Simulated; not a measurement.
# AlGeH₂+ (singlet): the correlation ladder, cc-pVDZ, part 2 of 2

Gaussian basis; cc-pVDZ, core rule «outside noble gas», up to 19 orbitals frozen. The steps go on from the part before.

## Step 7: CCSDT(Q) on RHF

Contents of in.yaml:

```yaml
crystal:
  periodic: [false, false, false]
  atoms:
    - {symbol: Ge, position_ang: [0.000000, 0.000000, 0.733436]}
    - {symbol: Al, position_ang: [0.000000, 0.000000, -1.780769]}
    - {symbol: H, position_ang: [0.000000, -1.374627, -2.593847]}
    - {symbol: H, position_ang: [0.000000, 1.374627, -2.593847]}
basis:
  gaussian: {orbitals: cc-pVDZ}
total_charge: 1
magnetization: {spin_polarized: false}
correlation: {method: ccsdt_q, electrons: outside_noble_gas}
```

On the command line:

```
dft run in.yaml --threads 1 --pin off --events-out ev --progress --plain --max-ram 2816MiB --backend cpu
```

The program printed, shortened:

```text
Functional definition: HF
  name "HF"
  cite "Fock, Z. Phys. 61, 126 (1930) doi:10.1007/BF01340294"
  parent pbe
[...]
1048 factors; integrals over basis functions are off by at most 2.1e-7 eV
[...]
mean field -63078.55821123 eV, -2318.0942580801 hartree, gradient 1.5e-6 eV, S^2 0.000000; 1 other end points of the search recorded, 0 dependent functions left out; unrestricted orbitals would lower it
determinant -63078.55821123 eV, -2318.0942580801 hartree, with singles and doubles -63082.52476765 eV, -2318.2400263401 hartree
determinant -63075.41445546 eV, -2317.9787271865 hartree, with singles and doubles -63079.59101481 eV, -2318.1322129117 hartree
19 core orbitals not correlated: weight in the atoms' cores, before any rotation towards them, 1.000 or more for the frozen orbitals, at most 0.000 for the correlated occupied ones
reference -63078.55821123 eV, -2318.0942580801 hartree; 4, 4 occupied and 32, 32 virtual orbitals, 1048 factors
second order -2.93354389 eV of doubles, -0.00000000 eV of singles
cycle   1  -3.62251540 eV  change   -6.9e-1 eV  update   8.2e-2
[...]
cycle  20  -4.07083093 eV  change   -9.5e-7 eV  update   4.6e-7
perturbative correction -0.00514513 eV, -0.0001890802 hartree
Total energy: -63082.63418729 eV, -2318.2440474377 hartree
```

Run time: 3.5 s. Hardware: 1 thread of AMD EPYC 7R13, shared host; peak memory 0.35 GiB.

From the report: correlation -4.0760 eV; T1 0.020; largest double amplitude 0.10.

## Step 8: CCSDT(Q) on UHF

in.yaml, as its differences from that of step 7:

```diff
@@ -10,3 +10,3 @@
 total_charge: 1
-magnetization: {spin_polarized: false}
+magnetization: {spin_polarized: true, initial_magnetization: 0}
 correlation: {method: ccsdt_q, electrons: outside_noble_gas}
```

Launched as before.

The program printed, shortened:

```text
Functional definition: HF
  name "HF"
  cite "Fock, Z. Phys. 61, 126 (1930) doi:10.1007/BF01340294"
  parent pbe
[...]
1048 factors; integrals over basis functions are off by at most 2.1e-7 eV
[...]
mean field -63078.80094109 eV, -2318.1031782380 hartree, gradient 2.1e-6 eV, S^2 0.679535; 18 other end points of the search recorded, 0 dependent functions left out
determinant -63078.80094109 eV, -2318.1031782380 hartree, with singles and doubles -63082.45271368 eV, -2318.2373784054 hartree
determinant -63078.32878686 eV, -2318.0858268904 hartree, with singles and doubles -63081.90316644 eV, -2318.2171829169 hartree
determinant -63078.02536731 eV, -2318.0746764275 hartree, with singles and doubles -63081.57243031 eV, -2318.2050285882 hartree
determinant -63076.24934504 eV, -2318.0094088128 hartree, with singles and doubles -63080.05140420 eV, -2318.1491319099 hartree
[...]
determinant -63078.80094109 eV, -2318.1031782380 hartree, with singles and doubles -63082.50987134 eV, -2318.2394789107 hartree
determinant -63078.32878686 eV, -2318.0858268904 hartree, with singles and doubles -63081.92714275 eV, -2318.2180640302 hartree
determinant -63078.55821123 eV, -2318.0942580801 hartree, with singles and doubles -63082.52503969 eV, -2318.2400363375 hartree
19 core orbitals not correlated: weight in the atoms' cores, before any rotation towards them, 1.000 or more for the frozen orbitals, at most 0.000 for the correlated occupied ones
reference -63078.80094109 eV, -2318.1031782380 hartree; 4, 4 occupied and 32, 32 virtual orbitals, 1048 factors
second order -2.63642417 eV of doubles, -0.00000000 eV of singles
cycle   1  -3.27783160 eV  change   -6.4e-1 eV  update   8.0e-2
[...]
cycle  33  -3.82249838 eV  change   -9.1e-7 eV  update   2.4e-7
perturbative correction -0.00583160 eV, -0.0002143075 hartree
Total energy: -63082.62927107 eV, -2318.2438667698 hartree
```

It took 29 s on 1 thread of AMD EPYC 7R13, shared host; peak memory 0.35 GiB.

From the report: ⟨S²⟩ of the determinant 0.680 (pure singlet: 0.00); correlation -3.8283 eV; T1 0.140; largest double amplitude 0.14. The determinant is far from a pure spin state, so its energy mixes those of several spin states (harmless only where they are near-degenerate, as at dissociation).

## Step 9: CCSDTQ on RHF

in.yaml, as its differences from that of step 8:

```diff
@@ -10,3 +10,3 @@
 total_charge: 1
-magnetization: {spin_polarized: true, initial_magnetization: 0}
-correlation: {method: ccsdt_q, electrons: outside_noble_gas}
+magnetization: {spin_polarized: false}
+correlation: {method: ccsdtq, electrons: outside_noble_gas}
```

On the command line:

```
dft run in.yaml --threads 2 --pin off --events-out ev --progress --plain --max-ram 16896MiB --backend cuda --devices 0, --max-vram 18GiB
```

The program printed, shortened:

```text
Functional definition: HF
  name "HF"
  cite "Fock, Z. Phys. 61, 126 (1930) doi:10.1007/BF01340294"
  parent pbe
[...]
1048 factors; integrals over basis functions are off by at most 2.1e-7 eV
[...]
mean field -63078.55821123 eV, -2318.0942580801 hartree, gradient 1.5e-6 eV, S^2 0.000000; 1 other end points of the search recorded, 0 dependent functions left out; unrestricted orbitals would lower it
determinant -63078.55821123 eV, -2318.0942580801 hartree, with singles and doubles -63082.52476641 eV, -2318.2400262945 hartree
determinant -63075.41445546 eV, -2317.9787271865 hartree, with singles and doubles -63079.59101397 eV, -2318.1322128810 hartree
19 core orbitals not correlated: weight in the atoms' cores, before any rotation towards them, 1.000 or more for the frozen orbitals, at most 0.000 for the correlated occupied ones
reference -63078.55821123 eV, -2318.0942580801 hartree; 4, 4 occupied and 32, 32 virtual orbitals, 1048 factors
second order -2.93354389 eV of doubles, -0.00000000 eV of singles
cycle   1  -3.62251680 eV  change   -6.9e-1 eV  update   8.2e-2
[...]
cycle  26  -4.07740614 eV  change    9.4e-9 eV  update   1.3e-7
Total energy: -63082.63561737 eV, -2318.2440999921 hartree
```

Run time: 4 s. Hardware: 1 × H100 (card shared with other runs) with 2 threads of AMD EPYC 7R13, shared host; peak host memory 0.86 GiB.

From the report: correlation -4.0774 eV; T1 0.020; largest double amplitude 0.11.

## Step 10: CCSDTQ on UHF

in.yaml, as its differences from that of step 9:

```diff
@@ -10,3 +10,3 @@
 total_charge: 1
-magnetization: {spin_polarized: false}
+magnetization: {spin_polarized: true, initial_magnetization: 0}
 correlation: {method: ccsdtq, electrons: outside_noble_gas}
```

Launched as before.

The program printed, shortened:

```text
Functional definition: HF
  name "HF"
  cite "Fock, Z. Phys. 61, 126 (1930) doi:10.1007/BF01340294"
  parent pbe
[...]
1048 factors; integrals over basis functions are off by at most 2.1e-7 eV
[...]
mean field -63078.80094109 eV, -2318.1031782380 hartree, gradient 1.8e-6 eV, S^2 0.679535; 18 other end points of the search recorded, 0 dependent functions left out
determinant -63078.80094109 eV, -2318.1031782380 hartree, with singles and doubles -63082.45271259 eV, -2318.2373783654 hartree
determinant -63078.32878686 eV, -2318.0858268904 hartree, with singles and doubles -63081.90316439 eV, -2318.2171828415 hartree
determinant -63078.02536731 eV, -2318.0746764275 hartree, with singles and doubles -63081.57242815 eV, -2318.2050285091 hartree
determinant -63076.24934504 eV, -2318.0094088128 hartree, with singles and doubles -63080.05140189 eV, -2318.1491318250 hartree
[...]
determinant -63075.41445545 eV, -2317.9787271863 hartree, with singles and doubles -63079.59029043 eV, -2318.1321862914 hartree
determinant -63078.80094109 eV, -2318.1031782380 hartree, with singles and doubles -63082.50986755 eV, -2318.2394787716 hartree
determinant -63078.32878686 eV, -2318.0858268904 hartree, with singles and doubles -63081.92714014 eV, -2318.2180639341 hartree
determinant -63078.55821123 eV, -2318.0942580801 hartree, with singles and doubles -63082.52503904 eV, -2318.2400363135 hartree
19 core orbitals not correlated: weight in the atoms' cores, before any rotation towards them, 1.000 or more for the frozen orbitals, at most 0.000 for the correlated occupied ones
reference -63078.80094109 eV, -2318.1031782380 hartree; 4, 4 occupied and 32, 32 virtual orbitals, 1048 factors
second order -2.63642417 eV of doubles, -0.00000000 eV of singles
cycle   1  -3.27783295 eV  change   -6.4e-1 eV  update   8.0e-2
[...]
cycle  43  -3.83044942 eV  change    8.1e-8 eV  update   9.9e-7
Total energy: -63082.63139050 eV, -2318.2439446578 hartree
```

Run time: 39 s. Hardware: 1 × H100 (card shared with other runs) with 2 threads of AMD EPYC 7R13, shared host; peak host memory 0.87 GiB.

From the report: ⟨S²⟩ of the determinant 0.680 (pure singlet: 0.00); correlation -3.8304 eV; T1 0.147; largest double amplitude 0.15. The determinant is far from a pure spin state, so its energy mixes those of several spin states (harmless only where they are near-degenerate, as at dissociation).

## Step 11: All levels against the top one

The yardstick is RCCSDTQ, where the cluster series has nearly closed. Rows without a time come out of other runs: HF, MP2 and CCSD of CCSD(T), CCSDT of CCSDT(Q). The times of RCCSD(T), UCCSD(T) include forces.

Differences are taken before rounding.

```
   method  energy from the lowest RHF (kJ/mol)  from RCCSDTQ (kJ/mol)        time
      RHF                                  0.0                 +393.4            
      UHF                                -23.4                 +370.0            
     RMP2                               -283.0                 +110.4            
     UMP2                               -277.8                 +115.6            
     CISD                               -354.9                  +38.5      0.97 s
    RCCSD                               -382.8                  +10.6            
    UCCSD                               -381.3                  +12.1            
 RCCSD(T)                               -390.4                   +3.1       2.1 s
 UCCSD(T)                               -389.1                   +4.3        18 s
  BCCD(T)                               -390.4                   +3.0       1.3 s
   RCCSDT                               -392.8                   +0.6            
   UCCSDT                               -392.2                   +1.2            
RCCSDT(Q)                               -393.3                   +0.1       3.5 s
UCCSDT(Q)                               -392.8                   +0.6        29 s
  RCCSDTQ                               -393.4                      0   4 s (GPU)
  UCCSDTQ                               -393.0                   +0.4  39 s (GPU)
```

Some runs used a GPU and others CPU threads alone; cost is compared among the CPU runs only.

Among the levels timed on like hardware, those that no quicker one beats, quickest first: CISD (0.97 s, +38.5 kJ/mol); BCCD(T) (1.3 s, +3.0 kJ/mol); RCCSDT(Q) (3.5 s, +0.1 kJ/mol).

## Step 12: Outcome

What follows sums up all 2 parts.

| quantity | value |
| --- | --- |
| RCCSDTQ below the RHF energy | -4.0774 eV |
| RMP2 from RCCSDTQ | +110.4 kJ/mol |
| UMP2 from RCCSDTQ | +115.6 kJ/mol |
| RCCSD from RCCSDTQ | +10.6 kJ/mol |
| RCCSD(T) from RCCSDTQ | +3.1 kJ/mol |
| UCCSD(T) from RCCSDTQ | +4.3 kJ/mol |
| RCCSDT(Q) from RCCSDTQ | +0.1 kJ/mol |
| UCCSDT(Q) from RCCSDTQ | +0.6 kJ/mol |
| levels within 1 kcal/mol (43 meV) | RCCSD(T), BCCD(T), RCCSDT, UCCSDT, RCCSDT(Q), UCCSDT(Q), UCCSDTQ |
| T1 diagnostic | 0.018 |

In words: RCCSD(T) lands +3.1 kJ/mol from the yardstick (0.8 % of the correlation energy). These misses are within one basis, not against nature.

RCCSDT(Q) reaches 0.1 kJ/mol from the reference in 3.5 s; the quickest level in the cost chart, CISD, takes 0.97 s and misses by 38.5 kJ/mol.
